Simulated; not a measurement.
Write the native input for the program that does the following.

| Item | Value |
| --- | --- |
| Task | band structure |
| Functional | PBEsol |
| Potentials or basis | built-in PAW |
| Cutoff | 420 eV (not typed: the program's choice for these potentials) |
| k mesh | 9 × 9 × 9 |
| Occupations | fermi-dirac, width 0.05 eV |
| Spin | no spin polarisation |
| Path | [["G", "X", "Y", "S", "G", "Z", "S1", "N", "P", "Y1", "Z"], ["X", "P"]] |
| Points for each segment of the path | 14 |

KP2Ru2:

```xyz
5
Lattice="-2.0115 2.0115 6.2468 2.0115 -2.0115 6.2468 2.0115 2.0115 -6.2468" Properties=species:S:1:pos:R:3 pbc="T T T"
Ru    2.0115    0.0000    3.1234
Ru    0.0000    2.0115    3.1234
K     0.0000    0.0000    0.0000
P     0.0000    0.0000    8.2617
P     0.0000    0.0000    4.2318
```

The cell is a database's computed one.

The input as run:

input.yaml

```yaml
crystal:
  lattice:
    - [-2.01154192, 2.01154192, 6.24677728]
    - [2.01154192, -2.01154192, 6.24677728]
    - [2.01154192, 2.01154192, -6.24677728]
  atoms:
    - { symbol: Ru, position: [0.25, 0.75, 0.5] }
    - { symbol: Ru, position: [0.75, 0.25, 0.5] }
    - { symbol: K, position: [0.0, 0.0, 0.0] }
    - { symbol: P, position: [0.66127796, 0.66127796, 0.0] }
    - { symbol: P, position: [0.33872204, 0.33872204, 0.0] }
hamiltonian:
  xc: pbesol
  pseudopotentials: { kind: paw }
kpoints:
  mp_grid: { grid: [9, 9, 9] }
  band_path:
    path:
      - [[0.0, 0.0, 0.0], [-0.5, 0.5, 0.0], [-0.5, 0.5, -0.051846105], [-0.2759230525, 0.2759230525, -0.2759230525], [0.0, 0.0, 0.0], [0.5, 0.5, -0.5], [0.2759230525, 0.7240769475, -0.7240769475], [0.0, 0.5, -0.5], [-0.25, 0.75, -0.25], [0.051846105, 0.948153895, -0.5], [0.5, 0.5, -0.5]]
      - [[-0.5, 0.5, 0.0], [-0.25, 0.75, -0.25]]
    npoints: 14
scf:
  occupations: { method: fermi_dirac, width: 0.05 }
  n_extra_bands: 12
output:
  forces: true
  stress: true
  eigenvalues: true
  fatbands: true
```

Potentials or basis: built-in PAW.

Launch:

```bash
$ dft run input.yaml --threads 2 --pin off --max-ram 5632MiB --backend cpu --events-out ev --progress --plain --runs-dir out
```

It gave:

| Quantity | Value |
| --- | --- |
| Pressure | -1.4 GPa |
| Largest force | 0.014 eV/Å |
| Band gap on the k mesh | none (metal or under the smearing width) |

Caveat: the PAW data sets come from PBE, with cores solved anew for the run's functional, which leaves a small shift of forces and pressure.

Wall time 22 s on 2 threads of Arm Neoverse V2 (shared host), peak memory 0.52 GiB.
